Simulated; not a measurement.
# NaTa4F: what a guessed cell relaxes into, part 3 of 4

Aim: relax a trial structure of NaTa4F and see where it ends.

DFT PBE, scalar-relativistic, plane waves, PAW. Earlier steps stand in the parts before.

## (5) Spin check on a coarse mesh

input.yaml

```yaml
crystal:
  lattice:
    - [0.0, 3.9624181135, 3.9624181135]
    - [3.9624181135, 0.0, 3.9624181135]
    - [3.9624181135, 3.9624181135, 0.0]
  atoms:
    - { symbol: Na, position: [0.75, 0.75, 0.75] }
    - { symbol: Ta, position: [0.8645136555, 0.3784954482, 0.3784954482], spin: 1.0 }
    - { symbol: Ta, position: [0.3784954482, 0.3784954482, 0.3784954482], spin: 1.0 }
    - { symbol: Ta, position: [0.3784954482, 0.8645136555, 0.3784954482], spin: 1.0 }
    - { symbol: Ta, position: [0.3784954482, 0.3784954482, 0.8645136555], spin: 1.0 }
    - { symbol: F, position: [0.0, 0.0, 0.0] }
basis:
  ecutwfc: 420
kpoints:
  mp_grid: { grid: [4, 4, 4] }
hamiltonian:
  xc: pbe
scf:
  occupations: { method: gaussian, width: 0.1 }
  lower_state_search: "off"
output:
  forces: true
  stress: true
  eigenvalues: true
  populations: true
magnetization:
  spin_polarized: true
```

Started as:

```console
$ dft run input.yaml --threads 1 --pin off --max-ram 2560MiB --backend cpu --events-out ev --progress --plain --runs-dir out
```

What it wrote (excerpt; [...] marks lines left out):

```text
[...]
SCF converged after 15 iterations
Magnetization: 0.0000 μB (34.0000 up, 34.0000 down)
Absolute magnetization: 0.0000 μB (∫|ρ↑−ρ↓|, with the PAW one-centre terms)
Spin contamination: 0.0000 ħ² per cell (⟨S²⟩ above its minimum at these occupations)
[...]
        0.000000       0.057718      -0.000000
        0.000000      -0.000000       0.057718
  P = ⅓ Tr σ = 0.0577 GPa (0.577 kbar)
--- Band table (eV; the first three rows and the last of 16) ---
[...]
--- Löwdin populations: 6 sites ---
  site symbol       q [e]    m [muB]
     0     Na      8.6039     0.0000
     1     Ta     12.8846     0.0000
     2     Ta     12.8846     0.0000
     3     Ta     12.8846     0.0000
     4     Ta     12.8846     0.0000
     5      F      7.5501     0.0000
  spilling = 0.004521 (of n_electrons = 68.000000)
```

Run time: 12 s. Hardware: 1 thread of Arm Neoverse V2, shared host; peak memory 0.38 GiB.

Per atom:

| atom | Löwdin electrons |
| --- | --- |
| Na1 | 8.60 |
| Ta2 | 12.88 |
| Ta3 | 12.88 |
| Ta4 | 12.88 |
| Ta5 | 12.88 |
| F6 | 7.55 |

The Löwdin counts miss 0.31 of the 68 electrons, which the atomic orbitals do not span, so they are no charges.

The same cell is solved with trial moments on Ta. The largest site moment that stays is 0.00 μB and the cell's total 0.00 μB. The workflow keeps spin only above 0.25 μB on a site, so the next run goes without spin.

## (6) Final relaxation

The end of the coarse run is made exact in the group found at a tolerance of 0.06 Å and reduced to its primitive cell.

input.yaml

```yaml
crystal:
  lattice:
    - [0.0, 3.9624181135, 3.9624181135]
    - [3.9624181135, 0.0, 3.9624181135]
    - [3.9624181135, 3.9624181135, 0.0]
  atoms:
    - { symbol: Na, position: [0.75, 0.75, 0.75] }
    - { symbol: Ta, position: [0.8645136555, 0.3784954482, 0.3784954482] }
    - { symbol: Ta, position: [0.3784954482, 0.3784954482, 0.3784954482] }
    - { symbol: Ta, position: [0.3784954482, 0.8645136555, 0.3784954482] }
    - { symbol: Ta, position: [0.3784954482, 0.3784954482, 0.8645136555] }
    - { symbol: F, position: [0.0, 0.0, 0.0] }
basis:
  ecutwfc: 420
kpoints:
  mp_grid: { grid: [8, 8, 8] }
hamiltonian:
  xc: pbe
scf:
  occupations: { method: gaussian, width: 0.1 }
output:
  forces: true
  stress: true
  eigenvalues: true
relax:
  adjacent_minimum: "off"
  f_tol: 0.01
  max_steps: 80
  cell: { stress_tol: 0.05 }
```

Started as:

```console
$ dft run input.yaml --threads 1 --pin off --max-ram 2560MiB --backend cpu --events-out ev --progress --plain --runs-dir out
```

What it wrote:

```text
Warning: RAYON_NUM_THREADS=1 ignored (pool sized by the plan → 1); use --threads N
Engine: dft, aarch64-unknown-linux-gnu
Pseudopotentials: kind: paw
Pseudopotential: Na, paw, valence charge 9, recommended cutoff 420 eV (normal), Na.paw
Pseudopotential: Ta, paw, valence charge 13, recommended cutoff 420 eV (normal), Ta.paw
Pseudopotential: F, paw, valence charge 7, recommended cutoff 420 eV (normal), F.paw
Functional definition: PBE
  parameter kappa = 0.804
  parameter beta = 0.06672455060314922
  exchange = pbe_x(kappa = kappa, mu = beta*pi^2/3)
  correlation = pbe_c(beta = beta)
Crystal: 6 atoms, lattice volume = 124.426 Å³
Basis set: ecut = 420 eV, 2421 PW (Γ), exchange–correlation on 80×80×80 points (8 copies of the dense FFT grid, shifted against one another)
Bands: 41, of which v1, the nominal top of the filled ones, is band 34 counted from 1 (33 counted from 0)
Symmetry: 24 space group operations
Space group: F-43m (ITA 216), of the structure as read, at distance tolerance 5.0e-5 Å
k-points: 29 of 512 (time reversal used)
Non-local potential: Na, projectors of the file, l = 0: 3, l = 1: 2, l = 2: 1
Non-local potential: Ta, projectors of the file, l = 0: 3, l = 1: 2, l = 2: 2, l = 3: 1
Non-local potential: F, projectors of the file, l = 0: 2, l = 1: 2, l = 2: 1
PAW form: soft (Blöchl's): semilocal exchange-correlation on the pseudo side does not see the compensation charge
PAW one-centre angular grid: Na, 110 points (default); XC on 64 Gauss nodes
PAW one-centre angular grid: Ta, 590 points (default); XC on 64 Gauss nodes
PAW one-centre angular grid: F, 110 points (default); XC on 64 Gauss nodes
Initial density: superposition of atomic densities (neutral atoms: chi_scale 0, normalization atom), corrected by the library's trained network
Initial wavefunctions: pseudopotential atomic-orbital guess
Functional: x = pbe(κ = 0.804, μ = 0.2195149727645171), c = pbe(β = 0.06672455060314922)
SCF iter   1: F=—  HF=-42015.820910 eV  |F-HF|=—  |Δ(HF+E_count)|=         —  Δρ=2.06e-2  dr2=7.22e-1  ethr=1.77e-3  ⟨swp⟩=5.5  Hψ=4668  notcnv=0
preconditioner: auto → Kerker (q_TF=auto, 2.467 Å⁻¹)  [metal: Δε(μ)=0.019 eV  Ē_g=3.468 eV  σ=0.100 eV  W_gap=0.11  n_scr=26 (ndim 8)  ℏωp=17.0 eV  f_vac=0.000  D(μ)=5.83/eV (n_scr^D=58)]
SCF iter   2: F=—  HF=-42015.755949 eV  |F-HF|=—  |Δ(HF+E_count)|=   6.50e-2  Δρ=9.23e-3  dr2=2.14e-1  ethr=1.06e-3  ⟨swp⟩=2.0  Hψ=1509  notcnv=0  defer=2
SCF iter   3: F=—  HF=-42015.722112 eV  |F-HF|=—  |Δ(HF+E_count)|=   3.38e-2  Δρ=2.35e-3  dr2=2.10e-2  ethr=3.14e-4  ⟨swp⟩=1.2  Hψ=1169  notcnv=0  defer=2
SCF iter   4: F=—  HF=-42015.717328 eV  |F-HF|=—  |Δ(HF+E_count)|=   4.78e-3  Δρ=6.49e-4  dr2=8.64e-4  ethr=3.09e-5  ⟨swp⟩=1.8  Hψ=1522  notcnv=0  defer=32
SCF iter   5: F=—  HF=-42015.717287 eV  |F-HF|=—  |Δ(HF+E_count)|=   4.10e-5  Δρ=1.86e-4  dr2=4.45e-5  ethr=1.27e-6  ⟨swp⟩=2.0  Hψ=1554  notcnv=0  defer=32
SCF iter   6: F=—  HF=-42015.717309 eV  |F-HF|=—  |Δ(HF+E_count)|=   2.26e-5  Δρ=4.23e-5  dr2=2.89e-6  ethr=6.55e-8  ⟨swp⟩=2.0  Hψ=2018  notcnv=0  defer=32
SCF iter   7: F=—  HF=-42015.717309 eV  |F-HF|=—  |Δ(HF+E_count)|=   9.04e-8  Δρ=2.01e-5  dr2=6.15e-7  ethr=4.25e-9  ⟨swp⟩=2.1  Hψ=1965  notcnv=0  defer=32
SCF iter   8: F=—  HF=-42015.717309 eV  |F-HF|=—  |Δ(HF+E_count)|=   1.41e-7  Δρ=7.22e-6  dr2=1.54e-7  ethr=9.04e-10  ⟨swp⟩=2.0  Hψ=1611  notcnv=0  defer=32
SCF iter   9: F=-42015.717309 eV  HF=-42015.717309 eV  |F-HF|=2.30e-9  |Δ(HF+E_count)|=   5.36e-8  Δρ=2.12e-6  dr2=8.36e-9  ethr=1.47e-10  ⟨swp⟩=9.8  Hψ=4432  notcnv=0
SCF 1 converged in 9 iterations: F = -42015.717309 eV  dr2 = 8.36e-9
relax step   1: F+E_penalty+E_count = -42015.71730929 eV  Δ(F+E_penalty+E_count) = +0.000e0 eV  max|allowed force component| = 1.758e-2 eV/Å  Δτ_max = 0.0000 Å  P = -0.312 GPa  Ω = 124.426 Å³  (9 SCF iters, dr2 threshold 1.00e-7 eV, accepted)
Crystal: 6 atoms, lattice volume = 123.541 Å³
Initial density: handed on by an earlier stage of this run
Initial wavefunctions: those handed on with the density
iter 1 solved again at ethr=2.30e-5 eV; its pass at ethr=3.10e-3 eV (dr2=1.57e-2 eV) is discarded
SCF iter   1: F=—  HF=-42015.720548 eV  |F-HF|=—  |Δ(HF+E_count)|=         —  Δρ=2.78e-3  dr2=1.59e-2  ethr=2.30e-5  ⟨swp⟩=1.0  Hψ=4343  notcnv=0
preconditioner: auto → Kerker (q_TF=auto, 2.470 Å⁻¹)  [metal: Δε(μ)=0.020 eV  Ē_g=3.593 eV  σ=0.100 eV  W_gap=0.11  n_scr=26 (ndim 8)  ℏωp=17.0 eV  f_vac=0.000  D(μ)=6.43/eV (n_scr^D=58)]
SCF iter   2: F=—  HF=-42015.718844 eV  |F-HF|=—  |Δ(HF+E_count)|=   1.70e-3  Δρ=1.16e-3  dr2=4.52e-3  ethr=2.30e-5  ⟨swp⟩=1.0  Hψ=1189  notcnv=0
SCF iter   3: F=—  HF=-42015.718016 eV  |F-HF|=—  |Δ(HF+E_count)|=   8.28e-4  Δρ=3.01e-4  dr2=4.49e-4  ethr=6.65e-6  ⟨swp⟩=1.1  Hψ=1194  notcnv=0
SCF iter   4: F=—  HF=-42015.717904 eV  |F-HF|=—  |Δ(HF+E_count)|=   1.12e-4  Δρ=1.11e-4  dr2=2.55e-5  ethr=6.60e-7  ⟨swp⟩=2.0  Hψ=1387  notcnv=0
SCF iter   5: F=—  HF=-42015.717890 eV  |F-HF|=—  |Δ(HF+E_count)|=   1.37e-5  Δρ=2.46e-5  dr2=1.09e-6  ethr=3.75e-8  ⟨swp⟩=2.0  Hψ=1588  notcnv=0
SCF iter   6: F=-42015.717890 eV  HF=-42015.717890 eV  |F-HF|=7.30e-8  |Δ(HF+E_count)|=   2.26e-7  Δρ=9.58e-6  dr2=1.24e-7  ethr=3.58e-10  ⟨swp⟩=6.2  Hψ=4944  notcnv=0
SCF 2 converged in 6 iterations: F = -42015.717890 eV  dr2 = 1.24e-7
relax step   2: F+E_penalty+E_count = -42015.71789031 eV  Δ(F+E_penalty+E_count) = -5.810e-4 eV  max|allowed force component| = 1.137e-2 eV/Å  Δτ_max = 0.0011 Å  P = +0.379 GPa  Ω = 123.541 Å³  energy of the carried Pulay correction = +7.316e-4 eV  (6 SCF iters, dr2 threshold 2.43e-7 eV, rejected (line search))
Crystal: 6 atoms, lattice volume = 124.032 Å³
iter 1 solved again at ethr=6.40e-6 eV; its pass at ethr=3.10e-3 eV (dr2=4.35e-3 eV) is discarded
SCF iter   1: F=—  HF=-42015.718824 eV  |F-HF|=—  |Δ(HF+E_count)|=         —  Δρ=1.48e-3  dr2=4.45e-3  ethr=6.40e-6  ⟨swp⟩=1.0  Hψ=4341  notcnv=0
preconditioner: auto → Kerker (q_TF=auto, 2.468 Å⁻¹)  [metal: Δε(μ)=0.026 eV  Ē_g=3.605 eV  σ=0.100 eV  W_gap=0.14  n_scr=26 (ndim 8)  ℏωp=17.0 eV  f_vac=0.000  D(μ)=6.51/eV (n_scr^D=58)]
SCF iter   2: F=—  HF=-42015.718332 eV  |F-HF|=—  |Δ(HF+E_count)|=   4.92e-4  Δρ=5.99e-4  dr2=1.24e-3  ethr=6.40e-6  ⟨swp⟩=1.0  Hψ=1189  notcnv=0
SCF iter   3: F=—  HF=-42015.718096 eV  |F-HF|=—  |Δ(HF+E_count)|=   2.35e-4  Δρ=1.63e-4  dr2=1.33e-4  ethr=1.83e-6  ⟨swp⟩=1.1  Hψ=1195  notcnv=0
SCF iter   4: F=—  HF=-42015.718060 eV  |F-HF|=—  |Δ(HF+E_count)|=   3.60e-5  Δρ=6.11e-5  dr2=6.77e-6  ethr=1.96e-7  ⟨swp⟩=2.0  Hψ=1404  notcnv=0
SCF iter   5: F=—  HF=-42015.718071 eV  |F-HF|=—  |Δ(HF+E_count)|=   1.10e-5  Δρ=1.21e-5  dr2=2.77e-7  ethr=9.95e-9  ⟨swp⟩=2.0  Hψ=1568  notcnv=0
SCF iter   6: F=—  HF=-42015.718071 eV  |F-HF|=—  |Δ(HF+E_count)|=   3.52e-7  Δρ=4.96e-6  dr2=3.48e-8  ethr=4.08e-10  ⟨swp⟩=2.0  Hψ=2059  notcnv=0
SCF iter   7: F=—  HF=-42015.718071 eV  |F-HF|=—  |Δ(HF+E_count)|=   6.86e-9  Δρ=1.77e-6  dr2=8.35e-9  ethr=5.12e-11  ⟨swp⟩=2.0  Hψ=2007  notcnv=0
SCF iter   8: F=—  HF=-42015.718071 eV  |F-HF|=—  |Δ(HF+E_count)|=   2.92e-9  Δρ=7.93e-7  dr2=8.71e-10  ethr=1.23e-11  ⟨swp⟩=2.0  Hψ=2059  notcnv=0
SCF iter   9: F=-42015.718071 eV  HF=-42015.718071 eV  |F-HF|=1.46e-11  |Δ(HF+E_count)|=  1.31e-10  Δρ=1.44e-7  dr2=2.61e-11  ethr=1.00e-12  ⟨swp⟩=3.0  Hψ=4742  notcnv=0
SCF 3 converged in 9 iterations: F = -42015.718071 eV  dr2 = 2.61e-11
relax step   3: F+E_penalty+E_count = -42015.71807101 eV  Δ(F+E_penalty+E_count) = -7.617e-4 eV  max|allowed force component| = 8.474e-4 eV/Å  Δτ_max = 0.0008 Å  P = -0.001 GPa  Ω = 124.032 Å³  energy of the carried Pulay correction = +3.249e-4 eV  (9 SCF iters, accepted)
Initial wavefunctions: pseudopotential atomic-orbital guess (no wavefunctions were taken with the density)
iter 1 solved again at ethr=3.78e-8 eV; its pass at ethr=3.10e-3 eV (dr2=2.57e-5 eV) is discarded
SCF iter   1: F=—  HF=-42015.717698 eV  |F-HF|=—  |Δ(HF+E_count)|=         —  Δρ=1.65e-5  dr2=5.24e-8  ethr=3.78e-8  ⟨swp⟩=3.5  Hψ=8225  notcnv=0
preconditioner: auto → Kerker (q_TF=auto, 2.468 Å⁻¹)  [metal: Δε(μ)=0.029 eV  Ē_g=3.595 eV  σ=0.100 eV  W_gap=0.16  n_scr=26 (ndim 8)  ℏωp=17.0 eV  f_vac=0.000  D(μ)=6.48/eV (n_scr^D=58)]
SCF iter   2: F=—  HF=-42015.717709 eV  |F-HF|=—  |Δ(HF+E_count)|=   1.11e-5  Δρ=7.54e-6  dr2=8.68e-9  ethr=7.70e-11  ⟨swp⟩=2.1  Hψ=2156  notcnv=0
SCF iter   3: F=—  HF=-42015.717709 eV  |F-HF|=—  |Δ(HF+E_count)|=   1.27e-8  Δρ=1.33e-6  dr2=8.26e-10  ethr=1.28e-11  ⟨swp⟩=2.0  Hψ=1534  notcnv=0
iter 4 did not close the SCF: its close was put off for the readings that it lacked (scf_convergence_deferred on its scf_iter line)
SCF iter   4: F=-42015.717709 eV  HF=-42015.717709 eV  |F-HF|=2.18e-11  |Δ(HF+E_count)|=  4.44e-10  Δρ=1.11e-7  dr2=1.24e-11  ethr=1.21e-12  ⟨swp⟩=2.0  Hψ=1481  notcnv=0
iter 5 did not close the SCF: its close was put off for the readings that it lacked (scf_convergence_deferred on its scf_iter line)
SCF iter   5: F=-42015.717709 eV  HF=-42015.717709 eV  |F-HF|=7.28e-12  |Δ(HF+E_count)|=  7.28e-12  Δρ=3.80e-8  dr2=3.89e-12  ethr=1.00e-12  ⟨swp⟩=1.0  Hψ=1189  notcnv=0
iter 6 did not close the SCF: its close was put off for the readings that it lacked (scf_convergence_deferred on its scf_iter line)
SCF iter   6: F=-42015.717709 eV  HF=-42015.717709 eV  |F-HF|=1.46e-11  |Δ(HF+E_count)|=    0.00e0  Δρ=1.12e-8  dr2=2.84e-13  ethr=1.00e-12  ⟨swp⟩=1.0  Hψ=1189  notcnv=0
iter 7 did not close the SCF: its close was put off for the readings that it lacked (scf_convergence_deferred on its scf_iter line)
SCF iter   7: F=-42015.717709 eV  HF=-42015.717709 eV  |F-HF|=7.28e-12  |Δ(HF+E_count)|=    0.00e0  Δρ=4.30e-9  dr2=3.78e-14  ethr=1.00e-12  ⟨swp⟩=1.0  Hψ=1189  notcnv=0
SCF iter   8: F=-42015.717709 eV  HF=-42015.717709 eV  |F-HF|=0.00e0  |Δ(HF+E_count)|=  7.28e-12  Δρ=1.69e-9  dr2=3.14e-15  ethr=1.00e-12  ⟨swp⟩=1.5  Hψ=2513  notcnv=0
SCF 4 converged in 8 iterations: F = -42015.717709 eV  dr2 = 3.14e-15
relax step   4: F+E_penalty+E_count = -42015.71770904 eV  Δ(F+E_penalty+E_count) = +3.620e-4 eV  max|allowed force component| = 8.386e-4 eV/Å  Δτ_max = 0.0000 Å  P = -0.005 GPa  Ω = 124.032 Å³  stress off target by 5.39e-3 GPa  SCF on the basis re-selected at this cell (its energy is not comparable with the rows above)  (8 SCF iters)
basis re-selected at this cell: Δ(F+E_penalty+E_count) = +3.620e-4 eV, ΔP = -0.005 GPa vs the last step (what re-selecting the basis moved, of the pressure what is left beyond the Pulay correction that the steps carried, after the strain that the cell walked since its last selection, with what the two solves' SCF thresholds leave and, on support functions, any second-order correction that the steps lacked; it is no measure of the basis error at this ecutwfc). This SCF's stress stands 5.39e-3 GPa from its target on what of the cell is left free (relax.cell.stress_tol is 5.00e-2 GPa) and its largest allowed force component is 8.39e-4 eV/Å (relax.f_tol is 1.00e-2 eV/Å): within both
SCF converged after 8 iterations
Free energy (F): -42015.717709 eV
Harris-Foulkes:  -42015.717709 eV  (|F-HF|=0.00e0)
Internal energy: -42015.685309 eV  (E = F + TS)
E sigma→0 (E₀):  -42015.701509 eV
Entropy (-TS):   -0.032400 eV (-5.400 meV/atom)
Fermi energy:    11.142293 eV
--- Per-component energies (eV) ---
  E_band       = -935.709083
  E_kinetic    = 1781.166238
  E_local      = -5016.608352  (includes V_loc(G=0)·N_el)
  E_nonlocal   = 252.680523
  E_hartree    = 1779.982794
  E_xc         = -985.303677
  E_vxc        = -958.862605  (∫ρ·V_xc dr)
  E_paw        = -34048.262313  (= ΣΔE_a)
  E_vpaw       = -554.053066  (= ΣTr[D̂ρ^β])
  E_aug_tail   = 0.002590  (compensation charges beyond the density's cutoff)
  E_ewald      = -5779.343113
  E_smearing   = -0.032400  (= −TS)
  E_closure    = -0.000000  (closes the sum)
  Σ components = -42015.717709   (vs F -42015.717709, Δ=0.00e0)
--- Forces (eV/Å), atoms counted from 1 ---
  atom   1  Na     0.00000000    -0.00000000    -0.00000000
  atom   2  Ta     0.00083859    -0.00083859    -0.00083859
  atom   3  Ta     0.00083859     0.00083859     0.00083859
  atom   4  Ta    -0.00083859     0.00083859    -0.00083859
  atom   5  Ta    -0.00083859    -0.00083859     0.00083859
  atom   6  F     -0.00000000     0.00000000    -0.00000000
  max |Σ_I F_I| component: 3.18e-17 eV/Å
--- Stress (GPa, compression-positive) ---
       -0.005387       0.000000       0.000000
        0.000000      -0.005387       0.000000
        0.000000       0.000000      -0.005387
  P = ⅓ Tr σ = -0.0054 GPa (-0.054 kbar)
--- Band table (eV; the first three rows and the last of 29) ---
  k-point 0: bands = ["-56.4093", "-56.2697", "-56.2697", "-56.2697", "-39.5165", "-23.8179", "-23.2748", "-23.2748", "-23.2748", "-23.1088", "-23.1088", "-22.5709", "-22.5709", "-22.5709", "-22.2248", "-22.2248", "-22.2248", "-11.4577", "-11.4577", "-11.4577", "-10.6814", "4.6615", "7.2618", "7.2618", "7.2618", "7.7068", "8.2411", "8.2411", "8.2411", "9.9334", "9.9334", "10.1783", "10.1783", "10.1783", "14.3016", "14.3016", "14.3016", "14.3973", "14.6268", "14.6268", "14.6268"]
  k-point 1: bands = ["-56.4059", "-56.2732", "-56.2696", "-56.2696", "-39.5165", "-23.7847", "-23.2648", "-23.2600", "-23.2600", "-23.1009", "-23.1009", "-22.5894", "-22.5894", "-22.5709", "-22.2769", "-22.2318", "-22.2318", "-11.4580", "-11.4576", "-11.4576", "-10.6808", "4.8039", "7.1977", "7.2785", "7.2785", "7.9133", "8.3013", "8.3493", "8.3493", "9.9878", "9.9878", "10.1076", "10.2599", "10.2599", "13.6644", "13.8271", "13.8271", "13.9543", "14.3663", "14.3663", "14.5997"]
  k-point 2: bands = ["-56.3967", "-56.2826", "-56.2696", "-56.2696", "-39.5166", "-23.7012", "-23.2277", "-23.2277", "-23.2272", "-23.0694", "-23.0694", "-22.6448", "-22.6448", "-22.5708", "-22.4195", "-22.2470", "-22.2470", "-11.4586", "-11.4575", "-11.4575", "-10.6794", "5.1663", "7.1945", "7.3197", "7.3197", "8.2114", "8.6090", "8.6195", "8.6195", "9.9277", "10.1290", "10.1290", "10.5562", "10.5562", "12.6859", "12.8178", "13.0410", "13.0410", "13.6903", "13.6903", "14.5359"]
  k-point 28: bands = ["-56.3633", "-56.3164", "-56.2696", "-56.2696", "-39.5166", "-23.3716", "-23.2206", "-23.1417", "-23.0986", "-22.9874", "-22.9543", "-22.8070", "-22.7813", "-22.6733", "-22.6495", "-22.3493", "-22.3446", "-11.4584", "-11.4584", "-11.4577", "-10.6765", "6.7414", "6.9598", "7.2308", "7.9794", "8.2542", "9.2387", "9.7102", "9.9700", "10.0780", "10.1108", "10.6292", "10.7144", "11.0382", "11.1476", "11.4507", "11.6842", "12.0223", "12.4143", "12.6936", "13.3965"]
--- Relaxed structure (3 steps of the walk, 2 accepted, 1 SCFs on fresh bases) ---
  F+E_penalty+E_count = -42015.71770904 eV   max|allowed force component| = 8.386e-4 eV/Å   (the final SCF, on the basis selected at the relaxed cell)
  cell:  # Å, volume = 124.0323 Å³
    - [3.5349143478213157e-34, 3.9582347507662834, 3.9582347507662834]
    - [3.9582347507662834, -2.2929174148030146e-34, 3.9582347507662834]
    - [3.9582347507662834, 3.9582347507662834, -4.8406034312508105e-34]
  atoms:
    - { symbol: Na, position: [0.75, 0.75, 0.75] }
    - { symbol: Ta, position: [0.8643358310722358, 0.37855472297592135, 0.3785547229759214] }
    - { symbol: Ta, position: [0.37855472297592135, 0.37855472297592135, 0.37855472297592135] }
    - { symbol: Ta, position: [0.37855472297592135, 0.8643358310722358, 0.3785547229759214] }
    - { symbol: Ta, position: [0.37855472297592135, 0.37855472297592135, 0.8643358310722358] }
    - { symbol: F, position: [1.1400889362563364e-20, -4.560355745025818e-21, -2.7008158204492878e-34] }
```

Wall time 51 s (1 thread of Arm Neoverse V2, shared host); peak memory 0.42 GiB.

The steps of the relaxation:

```csv
step,E - E(step 1) (eV/cell),largest force component (eV/Å),pressure (GPa),volume (Å³)
1,0.0000,0.0176,-0.31,124.43
2,-0.0006,0.0114,0.38,123.54
3,-0.0008,0.0008,0.00,124.03
4,-0.0004,0.0008,-0.01,124.03
```

Step 1 is the start. Step 4 repeats the geometry before it on a plane-wave basis chosen anew for that cell, so its energy need not be comparable with the rows above. Step 2 was tried and not accepted.

Lengths and angles in the start's conventional setting:

|  | before | after | change |
| --- | --- | --- | --- |
| a (Å) | 7.925 | 7.916 | -0.1 % |
| b (Å) | 7.925 | 7.916 | -0.1 % |
| c (Å) | 7.925 | 7.916 | -0.1 % |
| volume (Å³/atom) | 20.74 | 20.67 | -0.3 % |
| shortest distance (Å) | 2.724 | 2.719 | -0.2 % |
| space group (0.01 Å) | F-43m | F-43m | same |

The run keeps the 24 symmetry operations of the start, so it could not have lowered the symmetry.

## (7) Variant: preconditioner ldos

input.yaml

```yaml
crystal:
  lattice:
    - [0.0, 3.9582347508, 3.9582347508]
    - [3.9582347508, 0.0, 3.9582347508]
    - [3.9582347508, 3.9582347508, 0.0]
  atoms:
    - { symbol: Na, position: [0.75, 0.75, 0.75] }
    - { symbol: Ta, position: [0.8643358311, 0.378554723, 0.378554723] }
    - { symbol: Ta, position: [0.378554723, 0.378554723, 0.378554723] }
    - { symbol: Ta, position: [0.378554723, 0.8643358311, 0.378554723] }
    - { symbol: Ta, position: [0.378554723, 0.378554723, 0.8643358311] }
    - { symbol: F, position: [0.0, 0.0, 0.0] }
basis:
  ecutwfc: 420
kpoints:
  mp_grid: { grid: [8, 8, 8] }
hamiltonian:
  xc: pbe
scf:
  occupations: { method: gaussian, width: 0.1 }
  mixing: { preconditioner: ldos }
output:
  forces: true
  eigenvalues: true
  stress: true
```

Started as:

```console
$ dft run input.yaml --threads 1 --pin off --max-ram 2560MiB --backend cpu --events-out ev --progress --plain --runs-dir out
```

What it wrote (excerpt; [...] marks lines left out):

```text
Warning: RAYON_NUM_THREADS=1 ignored (pool sized by the plan → 1); use --threads N
[...]
Pseudopotentials: kind: paw
Pseudopotential: Na, paw, valence charge 9, recommended cutoff 420 eV (normal), Na.paw
Pseudopotential: Ta, paw, valence charge 13, recommended cutoff 420 eV (normal), Ta.paw
Pseudopotential: F, paw, valence charge 7, recommended cutoff 420 eV (normal), F.paw
Functional definition: PBE
[...]
Crystal: 6 atoms, lattice volume = 124.032 Å³
[...]
  atom   3  Ta     0.00088049     0.00088049     0.00088049
  atom   4  Ta    -0.00088049     0.00088049    -0.00088049
  atom   5  Ta    -0.00088049    -0.00088049     0.00088049
  atom   6  F     -0.00000000     0.00000000     0.00000000
[...]
--- Stress (GPa, compression-positive) ---
       -0.005384       0.000000       0.000000
        0.000000      -0.005384      -0.000000
       -0.000000      -0.000000      -0.005384
  P = ⅓ Tr σ = -0.0054 GPa (-0.054 kbar)
--- Band table (eV; the first three rows and the last of 29) ---
[...]
```

Run time: 10 s. Hardware: 1 thread of Arm Neoverse V2, shared host; peak memory 0.39 GiB.

| run | ending | energy change | pressure (GPa) | gap (eV) | force (eV/Å) | cycles | time |
| --- | --- | --- | --- | --- | --- | --- | --- |
| step 6 | converged | 0 | 0.0 | 0.00 | 0.00 | - | 51 s |
| variant | converged | 0.0 meV/atom | 0.0 | 0.00 | 0.00 | 7 | 10 s |

The changed mixing doesn't alter the result here (within 0.5 meV/atom).

(Part 3 of 4 ends here.)
